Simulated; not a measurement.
# RbLaS2: response to strain

Aim: deform RbLaS2 (zz strain of +2 %) and compute stress, forces and field gradients with LAPW, PAW and all-electron datasets made for the crystal.

Computed with an electronic-structure code (DFT LDA, scalar-relativistic, unless a step's input says otherwise).

## 1. The starting structure

The structure is trigonal, space group R-3m (No. 166). Conventional cell: a = 4.296 Å, b = 4.296 Å, c = 22.930 Å, α = 90.00°, β = 90.00°, γ = 120.00°. Around Rb (site symmetry -3m) lie 6 S at 3.37 Å. La (site symmetry -3m) is surrounded by 6 S at 2.92 Å. Around S (site symmetry 3m) lie 3 La at 2.92 Å and 3 Rb at 3.37 Å.

Structure file:

```
Rb La S
1.0
     2.14800    1.24015    7.64333
    -2.14800    1.24015    7.64333
     0.00000   -2.48030    7.64333
Rb La S
1 1 2
Direct
  0.00000 0.00000 0.00000
  0.50000 0.50000 0.50000
  0.23370 0.23370 0.23370
  0.76630 0.76630 0.76630
```

Atoms are numbered in the order of the input: Rb1, La2, S3, S4.

## 2. After the deformation

Space group R-3m before, R-3m after.

## 3. LAPW, all electrons

Input file input.yaml:

```yaml
crystal:
  lattice:
    - [2.1480010534, 1.2401489864, 7.7961966]
    - [-2.1480010534, 1.2401489864, 7.7961966]
    - [0.0, -2.4802979728, 7.7961966]
  atoms:
    - { symbol: Rb, position: [0.0, 0.0, 0.0] }
    - { symbol: La, position: [0.5, 0.5, 0.5] }
    - { symbol: S, position: [0.2337, 0.2337, 0.2337] }
    - { symbol: S, position: [0.7663, 0.7663, 0.7663] }
kpoints:
  mp_grid: { grid: [7, 7, 7] }
  band_path:
    path:
      - [0.0, 0.0, 0.0]
      - [0.5, 0.5, 0.5]
      - [0.8164642726, 0.1835357274, 0.5]
      - [0.5, -0.1835357274, 0.1835357274]
      - [0.5, 0.0, 0.0]
      - [0.0, 0.0, 0.0]
      - [0.3417678637, -0.3417678637, 0.0]
      - [0.6582321363, 0.0, 0.3417678637]
      - [0.5, 0.0, 0.5]
    npoints: 5
scf:
  occupations: { method: fermi_dirac, width: 0.01 }
hamiltonian:
  xc: lda
  pseudopotentials: { kind: all_electron, lapw: { basis_error: 0.0005 } }
output:
  forces: true
  stress: true
  eigenvalues: true
```

Run with:

```sh
$ dft run input.yaml --threads 1 --pin off --max-ram 4096MiB --backend cpu --events-out ev --progress --plain --runs-dir out
```

Standard output:

```text
LAPW: plane waves up to 6.860 Å⁻¹, error target 5.0e-4 eV per atom; small_component_spin mean_spin; S in spheres of 1.364 Å, 14 of its electrons in bands, Dirac shells []; Rb in spheres of 1.570 Å, 27 of its electrons in bands, Dirac shells []; La in spheres of 1.570 Å, 29 of its electrons in bands, Dirac shells []
Engine: dft
Pseudopotentials: kind: all_electron
Pseudopotential: Rb, LAPW, valence charge 27, Koelling and Harmon's equation, gaussian nucleus
Pseudopotential: La, LAPW, valence charge 29, Koelling and Harmon's equation, gaussian nucleus
Pseudopotential: S, LAPW, valence charge 14, Koelling and Harmon's equation, gaussian nucleus
Functional definition: SPW92
  exchange = slater_x
  correlation = pw_c
Crystal: 4 atoms, lattice volume = 124.607 Å³
Basis set: ecut = 179.27854271560395 eV, 683 PW (Γ), FFT grids on a1−a3, a2−a3, a3, exchange–correlation at level 2
Bands: 51, of which v1, the nominal top of the filled ones, is band 42 counted from 1 (41 counted from 0)
Symmetry: 12 space group operations
Space group: R-3m (ITA 166), of the structure as read, at distance tolerance 5.0e-5 Å
k-points: 44 of 343
Non-local potential: Rb, projectors of the file, none
Non-local potential: La, projectors of the file, none
Non-local potential: S, projectors of the file, none
Initial density: superposition of atomic densities (chi_scale 0.1, normalization cell, long waves kept (reshape's long-wave potential 0.27 eV rms))
Initial wavefunctions: plane waves of lowest kinetic energy (no species holds an atomic orbital)
Functional: x = slater, c = lda
iter 1 solved again at ethr=3.48e-3 eV; its pass at ethr=1.00e-1 eV (dr2=2.92e0 eV) is discarded
SCF iter   1: F=—  HF=-333629.755639 eV  |F-HF|=—  |Δ(HF+E_count)|=         —  Δρ=2.98e-2  dr2=2.92e0  ethr=3.48e-3  ⟨swp⟩=2.0  Hψ=14243  notcnv=0
preconditioner: auto → Resta (q_TF=auto, 2.555 Å⁻¹)  ε∞=3.7  [insulator: Δε(μ)=3.384 eV  Ē_g=10.730 eV  σ=0.010 eV  W_gap=1.00  n_scr=36 (ndim 8)  ℏωp=17.6 eV  f_vac=0.085  D(μ)=0.00/eV (n_scr^D=0)  ε∞_Penn≈3.7]
SCF iter   2: F=—  HF=-333628.764430 eV  |F-HF|=—  |Δ(HF+E_count)|=   9.91e-1  Δρ=1.21e-2  dr2=6.31e-1  ethr=3.48e-3  ⟨swp⟩=2.1  Hψ=6911  notcnv=0
SCF iter   3: F=—  HF=-333628.658210 eV  |F-HF|=—  |Δ(HF+E_count)|=   1.06e-1  Δρ=8.19e-3  dr2=2.30e-1  ethr=7.51e-4  ⟨swp⟩=2.4  Hψ=7330  notcnv=0
iter 4 solved again at ethr=1.98e-5 eV; its pass at ethr=2.73e-4 eV (dr2=1.66e-2 eV) is discarded
SCF iter   4: F=—  HF=-333628.612937 eV  |F-HF|=—  |Δ(HF+E_count)|=         —  Δρ=2.10e-3  dr2=1.65e-2  ethr=1.98e-5  ⟨swp⟩=2.0  Hψ=11899  notcnv=0
the basis was enlarged: its passes take 384.3 KiB over the memory plan, 1 of 1 planned eigensolver slots
SCF iter   5: F=—  HF=-333628.609136 eV  |F-HF|=—  |Δ(HF+E_count)|=   3.80e-3  Δρ=7.69e-4  dr2=1.01e-3  ethr=1.97e-5  ⟨swp⟩=2.9  Hψ=7442  notcnv=0
SCF iter   6: F=—  HF=-333628.609217 eV  |F-HF|=—  |Δ(HF+E_count)|=   8.07e-5  Δρ=2.55e-4  dr2=1.73e-4  ethr=1.20e-6  ⟨swp⟩=2.5  Hψ=7315  notcnv=0
SCF iter   7: F=—  HF=-333628.609228 eV  |F-HF|=—  |Δ(HF+E_count)|=   1.07e-5  Δρ=9.23e-5  dr2=2.21e-5  ethr=2.06e-7  ⟨swp⟩=2.2  Hψ=6964  notcnv=0
SCF iter   8: F=—  HF=-333628.609240 eV  |F-HF|=—  |Δ(HF+E_count)|=   1.22e-5  Δρ=1.87e-5  dr2=9.64e-7  ethr=2.63e-8  ⟨swp⟩=3.0  Hψ=7130  notcnv=0
SCF iter   9: F=—  HF=-333628.609239 eV  |F-HF|=—  |Δ(HF+E_count)|=   1.18e-6  Δρ=7.28e-6  dr2=1.45e-7  ethr=1.15e-9  ⟨swp⟩=2.4  Hψ=6977  notcnv=0
SCF iter  10: F=-333628.609239 eV  HF=-333628.609239 eV  |F-HF|=1.92e-8  |Δ(HF+E_count)|=   1.98e-9  Δρ=4.07e-6  dr2=3.42e-8  ethr=1.73e-10  ⟨swp⟩=3.0  Hψ=7216  notcnv=0
SCF 1 converged in 10 iterations: F = -333628.609239 eV  dr2 = 3.42e-8
NSCF: frozen V_eff on 41 k-points
SCF converged after 10 iterations
Free energy (F): -333628.609239 eV
Harris-Foulkes:  -333628.609239 eV  (|F-HF|=1.92e-8)
Internal energy: -333628.609239 eV  (E = F + TS)
E sigma→0 (E₀):  -333628.609239 eV
Fermi energy:    7.664660 eV
--- Per-component energies (eV) ---
  E_band       = -7828.537416
  E_kinetic    = 351593.360060
  E_xc         = -9351.406251
  E_electrostatic = -675870.563047  (all electrons and nuclei)
  E_smearing   = -0.000000  (= −TS)
  E_closure    = 0.000000  (closes the sum)
  E_atoms      = -333605.086336  (free atoms, spherical and without spin; not in F)
  Σ components = -333628.609239   (vs F -333628.609239, Δ=0.00e0)
  Basis errors (estimates in eV, not in F): energy 1.8e-4 per atom: plane waves 1.6e-4 (9.4e-5 summed), levels above the bands 1.2e-123, relativity 2.8e-9, radial functions 2.0e-5, core shells 3.8e-10; eigenvalues (radial functions only) 1.3e-6; not estimated: angular momenta, meshes, grids; target (lapw.basis_error) 5.0e-4; muffin-tin radii S 1.364 Å, Rb 1.570 Å, La 1.570 Å
--- Forces (eV/Å), atoms counted from 1 ---
  atom   1  Rb     0.00000000    -0.00000000     0.00000000
  atom   2  La     0.00000000     0.00000000    -0.00000000
  atom   3  S      0.00000000    -0.00000000    -0.34843521
  atom   4  S      0.00000000     0.00000000     0.34843521
  max |Σ_I F_I| component: 5.55e-17 eV/Å
--- Stress (GPa, compression-positive) ---
       -3.233088      -0.000000      -0.000000
        0.000000      -3.233088      -0.000000
       -0.000000      -0.000000      -4.245609
  P = ⅓ Tr σ = -3.5706 GPa (-35.706 kbar)
--- Band table (eV; the first three rows and the last of 44) ---
  k-point 0: bands = ["-283.8745", "-250.5123", "-211.3947", "-211.3947", "-211.3800", "-195.8067", "-195.8067", "-184.3942", "-184.3744", "-184.3744", "-141.5044", "-141.5044", "-141.4981", "-141.4981", "-141.4981", "-141.4981", "-91.1679", "-91.1679", "-91.1562", "-91.1562", "-91.1533", "-88.7695", "-88.7617", "-88.7617", "-88.7344", "-88.7344", "-24.5933", "-19.0131", "-8.5401", "-8.1111", "-8.1111", "-4.0755", "-3.7998", "-3.0154", "-3.0154", "-2.5459", "4.2733", "5.1444", "5.1444", "6.1997", "6.4402", "6.4402", "9.8063", "9.8689", "10.0749", "10.0749", "10.1077", "10.1077", "10.2617", "10.3793", "10.4747"]
  k-point 1: bands = ["-283.8745", "-250.5123", "-211.3947", "-211.3947", "-211.3800", "-195.8067", "-195.8067", "-184.3942", "-184.3744", "-184.3744", "-141.5044", "-141.5044", "-141.4981", "-141.4981", "-141.4981", "-141.4981", "-91.1679", "-91.1679", "-91.1562", "-91.1562", "-91.1533", "-88.7695", "-88.7617", "-88.7617", "-88.7344", "-88.7344", "-24.5875", "-19.0083", "-8.5009", "-8.2381", "-8.1303", "-3.9649", "-3.7971", "-3.0411", "-3.0323", "-2.6402", "4.4925", "5.1041", "5.2240", "5.9184", "6.2673", "6.3261", "9.6341", "10.0015", "10.0224", "10.0987", "10.1430", "10.1961", "10.2835", "10.3288", "10.3547"]
  k-point 2: bands = ["-283.8745", "-250.5123", "-211.3947", "-211.3947", "-211.3800", "-195.8067", "-195.8067", "-184.3942", "-184.3744", "-184.3744", "-141.5044", "-141.5044", "-141.4981", "-141.4981", "-141.4981", "-141.4981", "-91.1679", "-91.1679", "-91.1562", "-91.1562", "-91.1533", "-88.7695", "-88.7617", "-88.7617", "-88.7344", "-88.7344", "-24.5745", "-18.9975", "-8.5121", "-8.3915", "-8.1728", "-3.9442", "-3.6710", "-3.0699", "-3.0485", "-2.8052", "4.7614", "5.0196", "5.3532", "5.4304", "6.1618", "6.2394", "9.4219", "9.9477", "9.9545", "10.0534", "10.0997", "10.1044", "10.2055", "10.3446", "11.1131"]
  k-point 43: bands = ["-283.8745", "-250.5123", "-211.3947", "-211.3947", "-211.3800", "-195.8067", "-195.8067", "-184.3942", "-184.3744", "-184.3744", "-141.5044", "-141.5044", "-141.4981", "-141.4981", "-141.4981", "-141.4981", "-91.1679", "-91.1679", "-91.1562", "-91.1562", "-91.1533", "-88.7695", "-88.7617", "-88.7617", "-88.7344", "-88.7344", "-24.5875", "-19.0084", "-8.4976", "-8.2387", "-8.1303", "-4.1802", "-3.5060", "-3.0323", "-2.9901", "-2.7724", "4.7566", "4.8844", "5.2475", "5.9609", "6.0729", "6.2815", "9.4932", "10.0000", "10.0069", "10.1088", "10.1228", "10.1971", "10.3319", "10.3361", "10.7832"]
```

Run time: 68 s. Hardware: 1 thread of Arm Neoverse V1, shared host; peak memory 0.53 GiB.

In short: pressure -3.57 GPa; gap 2.42 eV, indirect from Γ to F; largest force 0.348 eV/Å.

## 4. PAW on the default files

Input file input.yaml:

```yaml
crystal:
  lattice:
    - [2.1480010534, 1.2401489864, 7.7961966]
    - [-2.1480010534, 1.2401489864, 7.7961966]
    - [0.0, -2.4802979728, 7.7961966]
  atoms:
    - { symbol: Rb, position: [0.0, 0.0, 0.0] }
    - { symbol: La, position: [0.5, 0.5, 0.5] }
    - { symbol: S, position: [0.2337, 0.2337, 0.2337] }
    - { symbol: S, position: [0.7663, 0.7663, 0.7663] }
kpoints:
  mp_grid: { grid: [7, 7, 7] }
scf:
  occupations: { method: fermi_dirac, width: 0.01 }
hamiltonian:
  xc: lda
  pseudopotentials: { kind: paw }
output:
  forces: true
  stress: true
  eigenvalues: true
  efg: { contact_densities: true }
```

Run with:

```sh
$ dft run input.yaml --threads 1 --pin off --max-ram 4096MiB --backend cpu --events-out ev --progress --plain --runs-dir out
```

Standard output:

```text
basis.fft_grid_basis auto: the FFT boxes are laid along the combinations [[1, 0, -1], [0, 1, -1], [0, 0, 1]] of the cell's own vectors, 4.296, 4.296 and 8.181 Å long. The dense box has 30×30×60 points. Along the cell's own vectors, as sized, it would have 60×60×60, 4.00 times as many. Of the 12 symmetry operations that the crystal satisfies within crystal.symmetry.tolerance (time reversal apart; of a slab, those that keep its plane) the dense box along the cell's own vectors carries 12, and the one as laid loses 8 of those. basis.fft_grid_basis: typed keeps the cell's own vectors: state it where this run's energies or levels are differenced outside the engine with another run's, or held beside a run that keeps those vectors.
Rb, La: output.efg is read without spin–orbit coupling, which moves field gradients at and beside such atoms by some per cent and up to a factor of two; PAW files take it under magnetization.noncollinear and magnetization.spin_orbit
[... 1 set-up line as earlier in the session ...]
Pseudopotentials: kind: paw
Pseudopotential: Rb, paw, valence charge 9, recommended cutoff 420 eV (normal)
Pseudopotential: La, paw, valence charge 11, recommended cutoff 420 eV (normal)
Pseudopotential: S, paw, valence charge 6, recommended cutoff 420 eV (normal)
[... 3 set-up lines as earlier in the session ...]
Crystal: 4 atoms, lattice volume = 124.607 Å³
Basis set: ecut = 420 eV, 2439 PW (Γ), FFT grids on a1−a3, a2−a3, a3
Bands: 20, of which v1, the nominal top of the filled ones, is band 16 counted from 1 (15 counted from 0)
[... 2 set-up lines as earlier in the session ...]
k-points: 44 of 343
Non-local potential: Rb, projectors of the file, l = 0: 3, l = 1: 2, l = 2: 2
Non-local potential: La, projectors of the file, l = 0: 3, l = 1: 2, l = 2: 2, l = 3: 3
Non-local potential: S, projectors of the file, l = 0: 2, l = 1: 2, l = 2: 2
PAW form: soft (Blöchl's): semilocal exchange-correlation on the pseudo side does not see the compensation charge
PAW frozen core: Rb, regenerated for the run's functional, and the local potential with it (the file was generated under x = pbe(κ = 0.804, μ = 0.2195149727645171), c = pbe(β = 0.06672455060314922))
PAW frozen core: La, regenerated for the run's functional, and the local potential with it (the file was generated under x = pbe(κ = 0.804, μ = 0.2195149727645171), c = pbe(β = 0.06672455060314922))
PAW frozen core: S, regenerated for the run's functional, and the local potential with it (the file was generated under x = pbe(κ = 0.804, μ = 0.2195149727645171), c = pbe(β = 0.06672455060314922))
PAW one-centre angular grid: Rb, 110 points (default); XC on 64 Gauss nodes
PAW one-centre angular grid: La, 590 points (default); XC on 64 Gauss nodes
PAW one-centre angular grid: S, 110 points (default); XC on 64 Gauss nodes
Initial density: superposition of atomic densities (neutral atoms: chi_scale 0, normalization atom), corrected by the library's trained network
Initial wavefunctions: pseudopotential atomic-orbital guess
[... 1 set-up line as earlier in the session ...]
SCF iter   1: F=—  HF=-10993.562439 eV  |F-HF|=—  |Δ(HF+E_count)|=         —  Δρ=5.76e-3  dr2=5.87e-2  ethr=1.77e-3  ⟨swp⟩=6.6  Hψ=4269  notcnv=0
preconditioner: auto → Resta (q_TF=auto, 2.175 Å⁻¹)  ε∞=3.9  [insulator: Δε(μ)=2.358 eV  Ē_g=10.313 eV  σ=0.010 eV  W_gap=1.00  n_scr=28 (ndim 8)  ℏωp=17.6 eV  f_vac=0.034  D(μ)=0.00/eV (n_scr^D=0)  ε∞_Penn≈3.9]
SCF iter   2: F=—  HF=-10993.545871 eV  |F-HF|=—  |Δ(HF+E_count)|=   1.66e-2  Δρ=2.48e-3  dr2=6.94e-3  ethr=1.83e-4  ⟨swp⟩=3.2  Hψ=1928  notcnv=0
SCF iter   3: F=—  HF=-10993.544442 eV  |F-HF|=—  |Δ(HF+E_count)|=   1.43e-3  Δρ=1.06e-3  dr2=1.44e-3  ethr=2.17e-5  ⟨swp⟩=3.2  Hψ=1721  notcnv=0
SCF iter   4: F=—  HF=-10993.544163 eV  |F-HF|=—  |Δ(HF+E_count)|=   2.78e-4  Δρ=1.42e-4  dr2=3.82e-5  ethr=4.51e-6  ⟨swp⟩=2.0  Hψ=1108  notcnv=0
SCF iter   5: F=—  HF=-10993.544174 eV  |F-HF|=—  |Δ(HF+E_count)|=   1.07e-5  Δρ=4.44e-5  dr2=2.99e-6  ethr=1.19e-7  ⟨swp⟩=2.1  Hψ=1248  notcnv=0
SCF iter   6: F=—  HF=-10993.544176 eV  |F-HF|=—  |Δ(HF+E_count)|=   2.12e-6  Δρ=7.73e-6  dr2=1.56e-7  ethr=9.36e-9  ⟨swp⟩=2.1  Hψ=1267  notcnv=0
SCF iter   7: F=-10993.544176 eV  HF=-10993.544176 eV  |F-HF|=2.86e-9  |Δ(HF+E_count)|=   7.82e-8  Δρ=1.72e-6  dr2=5.04e-9  ethr=3.13e-10  ⟨swp⟩=6.8  Hψ=4624  notcnv=0
SCF 1 converged in 7 iterations: F = -10993.544176 eV  dr2 = 5.04e-9
SCF converged after 7 iterations
Free energy (F): -10993.544176 eV
Harris-Foulkes:  -10993.544176 eV  (|F-HF|=2.86e-9)
Internal energy: -10993.544176 eV  (E = F + TS)
E sigma→0 (E₀):  -10993.544176 eV
Fermi energy:    6.054069 eV
--- Per-component energies (eV) ---
  E_band       = -156.357121
  E_kinetic    = 597.206597
  E_local      = -1243.471437  (includes V_loc(G=0)·N_el)
  E_nonlocal   = 336.300651
  E_hartree    = 365.965683
  E_xc         = -459.883481
  E_vxc        = -459.200138  (∫ρ·V_xc dr)
  E_paw        = -8905.982866  (= ΣΔE_a)
  E_vpaw       = -119.123668  (= ΣTr[D̂ρ^β])
  E_aug_tail   = 0.000002  (compensation charges beyond the density's cutoff)
  E_ewald      = -1684.579696
  E_core_change = 0.900371  (= ΣΔE_core)
  E_smearing   = -0.000000  (= −TS)
  E_closure    = 0.000000  (closes the sum)
  Σ components = -10993.544176   (vs F -10993.544176, Δ=0.00e0)
--- Forces (eV/Å), atoms counted from 1 ---
  atom   1  Rb     0.00000000     0.00000000    -0.00000000
  atom   2  La     0.00000000    -0.00000000     0.00000000
  atom   3  S     -0.00000000     0.00000000    -0.35124671
  atom   4  S      0.00000000    -0.00000000     0.35124671
  max |Σ_I F_I| component: 5.55e-17 eV/Å
--- Stress (GPa, compression-positive) ---
       -3.247773       0.000000      -0.000000
        0.000000      -3.247773      -0.000000
       -0.000000      -0.000000      -4.256590
  P = ⅓ Tr σ = -3.5840 GPa (-35.840 kbar)
--- PAW observables at the nuclei: V_zz in 10²¹ V/m², potentials from the cell's mean, atoms counted from 1 ---
  atom   1  Rb V_zz =    -4.517639   η = 0.0000   by run symmetry: allowed
            electrostatic potential = -5306.497003 V   contact ρ = 360324.019410 e/Å³
  atom   2  La V_zz =    +5.109361   η = 0.0000   by run symmetry: allowed
            electrostatic potential = -9870.932782 V   contact ρ = 2238435.787976 e/Å³
  atom   3  S  V_zz =    +0.679313   η = 0.0000   by run symmetry: allowed
            electrostatic potential = -1633.974559 V   contact ρ = 19602.873542 e/Å³
  atom   4  S  V_zz =    +0.679313   η = 0.0000   by run symmetry: allowed
            electrostatic potential = -1633.974559 V   contact ρ = 19602.873542 e/Å³
--- Band table (eV; the first three rows and the last of 44) ---
  k-point 0: bands = ["-26.2086", "-20.6266", "-10.1527", "-9.7231", "-9.7231", "-5.6868", "-5.4112", "-4.6271", "-4.6271", "-4.1573", "2.6625", "3.5339", "3.5339", "4.5888", "4.8293", "4.8293", "8.1956", "8.2431", "8.4474", "8.4474"]
  k-point 1: bands = ["-26.2029", "-20.6218", "-10.1135", "-9.8501", "-9.7422", "-5.5762", "-5.4085", "-4.6528", "-4.6440", "-4.2516", "2.8817", "3.4935", "3.6135", "4.3077", "4.6566", "4.7154", "8.0168", "8.3792", "8.3965", "8.4735"]
  k-point 2: bands = ["-26.1899", "-20.6110", "-10.1240", "-10.0040", "-9.7848", "-5.5557", "-5.2824", "-4.6816", "-4.6601", "-4.4166", "3.1507", "3.4090", "3.7427", "3.8196", "4.5512", "4.6288", "7.8084", "8.3232", "8.3318", "8.4278"]
  k-point 43: bands = ["-26.2029", "-20.6219", "-10.1102", "-9.8506", "-9.7422", "-5.7914", "-5.1176", "-4.6440", "-4.6018", "-4.3837", "3.1460", "3.2738", "3.6370", "4.3502", "4.4623", "4.6709", "7.8775", "8.3768", "8.3824", "8.4840"]
```

Run time: 11 s. Hardware: 1 thread of Arm Neoverse V1, shared host; peak memory 0.47 GiB.

Read from it: pressure -3.58 GPa; gap on the k mesh 2.46 eV (an odd mesh misses the zone boundary); largest force 0.351 eV/Å; Vzz Rb1 -4.52 (η = 0.00), La2 5.11 (η = 0.00), S3 0.68 (η = 0.00) (10²¹ V/m²).

[end of part 1 of 2]
